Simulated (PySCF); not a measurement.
# IBr (iodine monobromide) at PBE0/def2-TZVP (core potential)

What is the vertical singlet–triplet gap of IBr (iodine monobromide) at PBE0/def2-TZVP (core potential)? Input form: a Python script.

The results are computed with PySCF 2.14.0.

2 further runs of the same task are left out: 2 set aside as unsound or not needed.

**Measured values to compare with.**

From NIST CCCBDB, for the gas: dipole moment 0.74 D.

The runs below are set against these values where they give the same quantity.

### Step 1. The structure to begin with

The species is IBr (2 atoms), meant as a singlet with charge 0. SMILES: `BrI`. The coordinates come from a PBE0-D4/def2-TZVP relaxation.

Bond lengths: Br1–I2 2.464 Å.

### Step 2. A single-point energy at PBE0/def2-TZVP (core potential)

Input file run.py:

```python
# iodine monobromide
from pyscf import gto, dft

mol = gto.Mole()
mol.atom = 'Br 0.000000 -0.000000 -0.002890; I -0.000000 0.000000 2.460860'
mol.charge = 0
mol.spin = 0
mol.basis = 'def2-tzvp'
mol.verbose = 3
mol.max_memory = 1860
mol.ecp = {'I': 'def2-svp'}
mol.build()

mf = dft.RKS(mol, xc='pbe0')
mf.grids.level = 5
mf.conv_tol = 1e-10
mf.kernel()
if not mf.converged:
    mf = mf.newton().run(mf.mo_coeff, mf.mo_occ)

energy = mf.e_tot
print(f'total energy: {energy:.8f} hartree')
```

On the command line:

```bash
$ OMP_NUM_THREADS=1 python run.py
```

The program printed:

```text
converged SCF energy = -2871.58535071676
total energy: -2871.58535072 hartree
```

Run time: 16 s. Hardware: 1 thread of Arm Neoverse N1, shared host; peak memory 0.47 GiB.

### Step 3. The triplet

Input file job.py:

```python
from pyscf import gto, dft

mol = gto.M(
    atom='''
Br     0.000000     0.000000    -0.005461
I      0.000000     0.000000     4.650351
''',
    max_memory=1860,
    spin=2,
    verbose=4,
    ecp={'I': 'def2-svp'},
    basis='def2-tzvp',
    unit='bohr',
)

calc0 = dft.UKS(mol)
calc0.xc = 'pbe0'
calc0.grids.level = 5
calc0.conv_tol = 1e-10
calc0.kernel()
if not calc0.converged:
    calc0 = calc0.newton().run(calc0.mo_coeff, calc0.mo_occ)

e_tot = calc0.e_tot
print('Final energy', e_tot)
```

On the command line:

```bash
$ OMP_NUM_THREADS=1 python job.py
```

The program printed:

```text
PySCF version 2.14.0

[INPUT] num. atoms = 2
[INPUT] num. electrons = 60
[INPUT] charge = 0
[INPUT] spin (= nelec alpha-beta = 2S) = 2
[INPUT] symmetry False subgroup None
[INPUT] Mole.unit = bohr
[INPUT] Symbol           X                Y                Z      unit          X                Y                Z       unit  Magmom
[INPUT]  1 Br     0.000000000000   0.000000000000  -0.002889836749 AA    0.000000000000   0.000000000000  -0.005461000000 Bohr   0.0
[INPUT]  2 I      0.000000000000   0.000000000000   2.460859771979 AA    0.000000000000   0.000000000000   4.650351000000 Bohr   0.0

nuclear repulsion = 187.937141791808
number of shells = 32
number of NR pGTOs = 198
number of NR cGTOs = 98
basis = def2-tzvp
ecp = {'I': 'def2-svp'}

[... 32 lines left out ...]
WARN: beta  nocc = 29  HOMO -0.6492304515831 >= LUMO -0.649230451582822
[... 1 line left out ...]
WARN: HOMO -0.634570708622839 >= LUMO -0.649230451582822
[... 13 lines left out ...]
WARN: HOMO -0.168241060588862 >= LUMO -0.212698171629589
[... 5 lines left out ...]
WARN: HOMO -0.189280093823665 >= LUMO -0.201363441177052
[... 5 lines left out ...]
WARN: HOMO -0.211020203608174 >= LUMO -0.214837142608268
[... 42 lines left out ...]
converged SCF energy = -2871.51320578066  <S^2> = 2.0059546  2S+1 = 3.0039671
Final energy -2871.5132057806627
```

It took 31 s on 1 thread of Arm Neoverse N1, shared host; peak memory 0.48 GiB.

### Step 4. What came out

At PBE0/def2-TZVP (core potential):

```
                                        quantity           value
                           singlet: total energy  -2871.58535 Eh
                          singlet: dipole moment          0.71 D
                            singlet: HOMO energy        -7.65 eV
                            singlet: LUMO energy        -3.56 eV
                          singlet: HOMO–LUMO gap         4.09 eV
                           triplet: total energy  -2871.51321 Eh
                          triplet: dipole moment          0.92 D
     triplet: HOMO energy (highest over α and β)        -5.70 eV
      triplet: LUMO energy (lowest over α and β)        -5.54 eV
                                   triplet: ⟨S²⟩           2.006
vertical energy of the triplet above the singlet        1.963 eV
```

At this shape the triplet lies 1.96 eV (189 kJ/mol) above the singlet. At PBE0/def2-TZVP: The measured dipole moment is 0.74 D (NIST CCCBDB); the computed value is 0.03 D (4 %) too low.
